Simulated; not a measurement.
# AgPPd5: one candidate structure, part 3 of 3

Aim: relax AgPPd5 from this start, structure listed in a database for this formula (P4/mmm, No. 123), and see where it ends.

DFT r2SCAN, scalar-relativistic, plane waves, PAW.

### 5 Changing settings: mp_grid.grid [12, 12, 8]

Input file input.yaml:

```yaml
crystal:
  lattice:
    - [3.9291825916, 0.0, 0.0]
    - [0.0, 3.9291825916, 0.0]
    - [0.0, 0.0, 6.9277109364]
  atoms:
    - { symbol: Ag, position: [0.5, 0.5, 0.0] }
    - { symbol: P, position: [0.0, 0.0, 0.5] }
    - { symbol: Pd, position: [0.0, 0.0, 0.0] }
    - { symbol: Pd, position: [0.5, 0.0, 0.7005765054] }
    - { symbol: Pd, position: [0.0, 0.5, 0.7005765054] }
    - { symbol: Pd, position: [0.5, 0.0, 0.2994234946] }
    - { symbol: Pd, position: [0.0, 0.5, 0.2994234946] }
basis:
  ecutwfc: 500
kpoints:
  mp_grid: { grid: [12, 12, 8] }
hamiltonian:
  xc: r2scan
scf:
  occupations: { method: gaussian, width: 0.1 }
output:
  forces: true
  eigenvalues: true
  stress: true
```

Launch:

```
$ dft run input.yaml --threads 1 --pin off --max-ram 2560MiB --backend cpu --events-out ev --progress --plain --runs-dir out
```

Log, cut to the lines that bear on the results:

```text
Warning: RAYON_NUM_THREADS=1 ignored (pool sized by the plan → 1); use --threads N
[...]
Pseudopotentials: kind: paw
Pseudopotential: Ag, paw, valence charge 19, recommended cutoff 500 eV (meta_gga), Ag.paw
Pseudopotential: P, paw, valence charge 5, recommended cutoff 500 eV (meta_gga), P.paw
Pseudopotential: Pd, paw, valence charge 18, recommended cutoff 500 eV (meta_gga), Pd.paw
Functional definition: r2SCAN
[...]
Crystal: 7 atoms, lattice volume = 106.953 Å³
[...]
  atom   4  Pd     0.00000000     0.00000000    -0.00285824
  atom   5  Pd     0.00000000     0.00000000    -0.00285824
  atom   6  Pd     0.00000000     0.00000000     0.00285824
  atom   7  Pd     0.00000000     0.00000000     0.00285824
[...]
--- Stress (GPa, compression-positive) ---
       -0.052141       0.000000       0.000000
        0.000000      -0.052141       0.000000
        0.000000       0.000000      -0.058317
  P = ⅓ Tr σ = -0.0542 GPa (-0.542 kbar)
--- Band table (eV; the first three rows and the last of 140) ---
[...]
```

It took 2.1 min on 1 thread of Arm Neoverse V2, shared host; peak memory 1.1 GiB.

```csv
run,ending,energy change,pressure (GPa),gap (eV),force (eV/Å),cycles,time
step 4,converged,0,0.0,0.00,0.00,-,5.6 min
variant,converged,-0.3 meV/atom,-0.1,0.00,0.00,10,2.1 min
```

Changing the k-point mesh leaves the energy as it was (-0.3 meV/atom).

### 6 Results

What follows sums up all 3 parts. Changes of volume or cell count from the first structure of part 1.

Formation energies count from the elements, computed with the same settings in runs not shown here.

```
                          quantity                                                                      value
                              cell  a = 3.929 Å, b = 3.929 Å, c = 6.928 Å, α = 90.00°, β = 90.00°, γ = 90.00°
                       space group                                                           P4/mmm (No. 123)
                            volume                                                              15.28 Å³/atom
                   gap on the mesh                                                               none (metal)
formation energy from the elements                                                             -0.327 eV/atom
```

What this shows: The space group stayed P4/mmm, and from the first guess the volume went from 15.76 to 15.28 Å³/atom. With -0.33 eV/atom it lies under the elements, which doesn't yet make it stable against other compounds of them.
